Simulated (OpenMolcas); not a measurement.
# Fe⁴⁺ among point charges: CASSCF and CASPT2 levels and susceptibility

Aim: the splitting of the states of Fe⁴⁺ in the field of 6 point charges, its lowest levels with spin-orbit coupling and its magnetic susceptibility.

Program: OpenMolcas 26.06. Level of theory: state-averaged CASSCF and CASPT2, spin-orbit coupling by RASSI with atomic mean-field integrals. These are calculated values, not measurements, unless marked.

## (1) The atom as given

```
Species                           : Fe⁴⁺ (iron, Z = 26, 22 electrons)
Basis                             : ANO-RCC-VTZP [6s5p3d2f1g], 59 functions
Scalar Hamiltonian                : DKH2, point nucleus
Inactive shells                   : 1s 2s 2p 3s 3p
Active space                      : 4 electrons in 5 orbitals (3d)
Some configurations of this space : 3d⁴
Orbitals                          : optimised for each spin and parity, averaged over all roots
```

Outer shells as boxes (Hund's rule):

3d4
```
3d [↑ ][↑ ][↑ ][↑ ][  ]
```

The ion sits among 6 point charges of -1.1 e arranged as an octahedron (Oh), 1.91 Å from the ion.

The work runs as a chain of OpenMolcas steps in one folder; each step below is one input file. Labels, J, g values, rates, χT and fits are worked out afterwards by a script from the matrices that RASSI stores. The input lists half of the charges; inversion (Group=XYZ) makes the rest.

## (2) One- and two-electron integrals

Contents of a.inp:

```
&GATEWAY
Coord
1

Fe 0.0 0.0 0.0
Basis=ANO-RCC-VTZP
Group=XYZ
NoMove
AngMom=0.0 0.0 0.0
AMFI
XField
3 Angstrom 0
1.910000 0.000000 0.000000 -1.100000
0.000000 1.910000 0.000000 -1.100000
0.000000 0.000000 1.910000 -1.100000
&SEWARD
```

Command:

```
> OMP_NUM_THREADS=1 MOLCAS_MEM=1689 MOLCAS_PROJECT=a pymolcas a.inp > a.log
```

Standard output:

```text
Basis set label: FE.ANO-RCC...6S5P3D2F1G.

      Electronic valence basis set:
      ------------------
      Associated Effective Charge  26.000000 au
      Associated Actual Charge     26.000000 au
      Nuclear Model: Point charge

      Shell  nPrim  nBasis  Cartesian Spherical Contaminant
         s      21       6        X
         p      15       5        X
         d      10       3                 X
         f       6       2                 X
         g       4       1                 X
                  Relativistic Douglas-Kroll-Hess integrals:
                    - DKH order of Hamiltonian: 2
                    - DKH order of Properties : 0
                  Atomic mean-field integrals
```

## (3) CASSCF: quintets of even parity, 5 roots

Contents of a.inp:

```
&RASSCF
FileOrb=start.orb
Symmetry=1
Spin=5
nActEl=4 0 0
Inactive=3 6
Ras2=5 0
CIRoot=5 5 1
SDav=5
CIMx=300
Iter=120 100
PrWF=0.3
OrbListing=Nothing
MaxOrb=0
>>> COPY $Project.JobIph JOB001
```

start.orb holds the contracted functions of the basis, ordered by shell, or the orbitals of the step before.

Standard output, shortened:

```text
[...]
      Number of active orbitals                  5
[...]
      Spin quantum number                      2.0
[...]
      Active orbitals                            5   0
[...]
      Number of CSFs                             5
      Number of root(s) required                 5
[...]
      Convergence after  9 iterations
[...]
      Natural orbitals and occupation numbers for root  1
      sym 1:   1.000000   1.000000   1.000000   0.000000   1.000000
      Natural orbitals and occupation numbers for root  2
      sym 1:   1.000000   1.000000   1.000000   1.000000   0.000000
      Natural orbitals and occupation numbers for root  3
      sym 1:   1.000000   1.000000   0.000000   1.000000   1.000000
::    RASSCF root number  1 Total energy:  -1274.81846082
::    RASSCF root number  2 Total energy:  -1274.81846082
::    RASSCF root number  3 Total energy:  -1274.81170485
::    RASSCF root number  4 Total energy:  -1274.81170485
::    RASSCF root number  5 Total energy:  -1274.81170485
```

## (4) CASSCF: triplets of even parity, 45 roots

Contents of a.inp:

```
&RASSCF
FileOrb=start.orb
Symmetry=1
Spin=3
nActEl=4 0 0
Inactive=3 6
Ras2=5 0
CIRoot=45 45 1
SDav=45
CIMx=300
Iter=120 100
PrWF=0.3
OrbListing=Nothing
MaxOrb=0
>>> COPY $Project.JobIph JOB002
```

Standard output, shortened:

```text
[...]
      Number of active orbitals                  5
[...]
      Spin quantum number                      1.0
[...]
      Active orbitals                            5   0
[...]
      Number of CSFs                            45
      Number of root(s) required                45
[...]
      Convergence after  7 iterations
[...]
      Natural orbitals and occupation numbers for root  1
      sym 1:   1.348331   0.267143   0.408493   0.987909   0.988124
      Natural orbitals and occupation numbers for root  2
      sym 1:   1.348323   0.988028   0.266135   0.987933   0.409581
      Natural orbitals and occupation numbers for root  3
      sym 1:   1.348338   0.268115   0.407444   0.987972   0.988130
::    RASSCF root number  1 Total energy:  -1274.69823062
::    RASSCF root number  2 Total energy:  -1274.69823062
::    RASSCF root number  3 Total energy:  -1274.69823062
[...]
::    RASSCF root number 27 Total energy:  -1274.66193593
::    RASSCF root number 28 Total energy:  -1274.65696785
::    RASSCF root number 29 Total energy:  -1274.65696785
::    RASSCF root number 30 Total energy:  -1274.65696785
```

## (5) Reference wave functions, singlets of even parity, 50 roots

Contents of a.inp:

```
&RASSCF
FileOrb=start.orb
Symmetry=1
Spin=1
nActEl=4 0 0
Inactive=3 6
Ras2=5 0
CIRoot=50 50 1
SDav=50
CIMx=300
Iter=120 100
PrWF=0.3
OrbListing=Nothing
MaxOrb=0
>>> COPY $Project.JobIph JOB003
```

Command:

```
> OMP_NUM_THREADS=1 MOLCAS_MEM=1689 MOLCAS_PROJECT=a pymolcas a.inp > a.log
```

Standard output, shortened:

```text
[...]
      Number of active orbitals                  5
[...]
      Spin quantum number                      0.0
[...]
      Active orbitals                            5   0
[...]
      Number of CSFs                            50
      Number of root(s) required                50
[...]
      Convergence after  7 iterations
[...]
      Natural orbitals and occupation numbers for root  1
      sym 1:   1.091811   0.276427   1.313541   0.411370   0.906851
      Natural orbitals and occupation numbers for root  2
      sym 1:   0.276427   1.116325   0.894594   0.411370   1.301284
      Natural orbitals and occupation numbers for root  3
      sym 1:   0.129257   0.492159   1.382669   1.149150   0.846764
::    RASSCF root number  1 Total energy:  -1274.63840873
::    RASSCF root number  2 Total energy:  -1274.63840873
::    RASSCF root number  3 Total energy:  -1274.63792133
[...]
::    RASSCF root number 27 Total energy:  -1274.57215930
::    RASSCF root number 28 Total energy:  -1274.57215930
::    RASSCF root number 29 Total energy:  -1274.53868966
::    RASSCF root number 30 Total energy:  -1274.53868966
```

## (6) State interaction with spin-orbit coupling

Contents of a.inp:

```
&RASSI
NrOfJobIphs=3 5 45 50
1 2 3 4 5
1 2 3 4 5 6 7 8 9 10 11 12 13 14 15 16 17 18 19 20 21 22 23 24 25 26 27
28 29 30 31 32 33 34 35 36 37 38 39 40 41 42 43 44 45
1 2 3 4 5 6 7 8 9 10 11 12 13 14 15 16 17 18 19 20 21 22 23 24 25 26 27
28 29 30 31 32 33 34 35 36 37 38 39 40 41 42 43 44 45 46 47 48 49 50
IphNames
JOB001
JOB002
JOB003
EJob
SpinOrbit
DIPRint=1.0
SOCoupling=1000.0
Subsets=2
Property=9
'ANGMOM' 1 'ANGMOM' 2 'ANGMOM' 3 'MLTPL  1' 1 'MLTPL  1' 2 'MLTPL  1' 3
'AMFI' 1 'AMFI' 2 'AMFI' 3
SOProperty=3
'ANGMOM' 1 'ANGMOM' 2 'ANGMOM' 3
```

Standard output, shortened:

```text
SPIN-FREE ENERGIES:
  (Shifted by EMIN (a.u.) =      -1274.8184608242)
 SF State       Relative EMIN(au)   Rel lowest level(eV)    D:o, cm**(-1)      L_eff
     1             0.0000000000        0.0000000000              0.0000         2.0
     2             0.0000000000        0.0000000000              0.0000         2.0
     3             0.0067559693        0.1838392908           1482.7639         2.0
     4             0.0067559693        0.1838392908           1482.7639         2.0
     5             0.0067559693        0.1838392908           1482.7639         2.0
     6             0.1202302091        3.2716306583          26387.4808         4.9
     7             0.1202302091        3.2716306583          26387.4808         4.9
     8             0.1202302091        3.2716306583          26387.4808         4.9
     9             0.1225286129        3.3341734131          26891.9222         5.0
    10             0.1225286129        3.3341734131          26891.9222         5.0
[...]
Eigenvalues of complex Hamiltonian:
   -----------------------------------
  (Shifted by EMIN (a.u.) =      -1274.8184608242)
 SO State       Relative EMIN(au)   Rel lowest level(eV)    D:o, cm**(-1)     J-value
     1            -0.0016313481        0.0000000000              0.0000         1.2
     2            -0.0012076416        0.0115296403             92.9928         1.3
     3            -0.0012076416        0.0115296403             92.9928         1.7
     4            -0.0012076416        0.0115296403             92.9928         1.7
     5            -0.0007329373        0.0244470020            197.1784         1.7
     6            -0.0007329373        0.0244470020            197.1784         2.1
     7            -0.0004392938        0.0324374495            261.6257         2.2
     8            -0.0004392938        0.0324374495            261.6257         2.2
     9            -0.0004392938        0.0324374495            261.6257         2.0
    10            -0.0000910681        0.0419131539            338.0524         2.4
    11             0.0055451668        0.1952829186           1575.0630         2.1
[...]
```

These steps took 18 s in all on 1 thread, shared host.

Spin-free states, with their symmetry labels:

| state | degeneracy | E (cm-1) | free-ion L (%) |
| --- | --- | --- | --- |
| 5E | 2 | 0 | D (100) |
| 5T2 | 3 | 1483 | D (100) |
| 3T1 | 3 | 26387 | H (93) |
| 3E | 2 | 26892 | H (100) |
| 3T2 | 3 | 27777 | H (96) |
| 3T1 | 3 | 28019 | H (89) |
| 3T1 | 3 | 30277 | P (66) |
| 3A2 | 1 | 30851 | F (100) |
| 3T2 | 3 | 31453 | F (93) |
| 3T1 | 3 | 32590 | F (75) |
| 3A1 | 1 | 33537 | G (100) |
| 3T1 | 3 | 34253 | G (94) |
| 3E | 2 | 34353 | G (99) |
| 3T2 | 3 | 35444 | G (97) |
| 1E | 2 | 39517 | I (96) |
| 1T2 | 3 | 39624 | I (92) |
| 1A2 | 1 | 40159 | I (100) |
| 1T2 | 3 | 41068 | I (74) |
| 1A1 | 1 | 41083 | I (77) |
| 1T1 | 3 | 41129 | I (81) |
| 1T2 | 3 | 42142 | G (66) |
| 1E | 2 | 43332 | G (96) |
| 3E | 2 | 43759 | D (100) |
| 1T1 | 3 | 44238 | G (81) |

With spin-orbit coupling:

```csv
E (cm-1),Degeneracy,Label,2S+1
0.0,1,A1,5
93.0,3,T1,5
197.2,2,E,5
261.6,3,T2,5
338.1,1,A2,5
1575,3,T2,5
1669,3,T1,5
1828,1,A1,5
2036,3,T1,5
2073,2,E,5
2253,3,T2,5
26470,3,T2,3
26558,2,E,3
26777,3,T1,3
26865,1,A1,3
27174,3,T1,3
27237,3,T2,3
27717,1,A1,3
27869,2,E,3
27925,3,T1,3
28107,3,T1,3
28213,3,T2,3
28359,1,A2,3
28611,3,T2,3
```

The table of states holds 24 of 43 computed; the rest, higher up, is left out.

Powder χT (cm³ K/mol): 0.04 at 2 K, 0.10 at 5 K, 0.21 at 10 K, 0.41 at 20 K, 0.96 at 50 K, 1.45 at 100 K, 1.71 at 150 K, 1.87 at 200 K, 1.97 at 250 K, 2.06 at 300 K.

Orbitals of the lowest block (energies include the constant potential of the surroundings):

| shell | space | energy (hartree) | mean occupation | ⟨r²⟩ (bohr²) |
| --- | --- | --- | --- | --- |
| 1s | inactive | -264.0880 | 2.000 | 0.00455 |
| 2s | inactive | -32.9006 | 2.000 | 0.0830 |
| 2p | inactive | -27.9673 | 6.000 | 0.0677 |
| 3s | inactive | -4.5811 | 2.000 | 0.746 |
| 3p | inactive | -3.0626 | 6.000 | 0.813 |
| 3d | RAS2 |  | 4.000 | 1.04 |

(Part 1 of 2 ends here.)
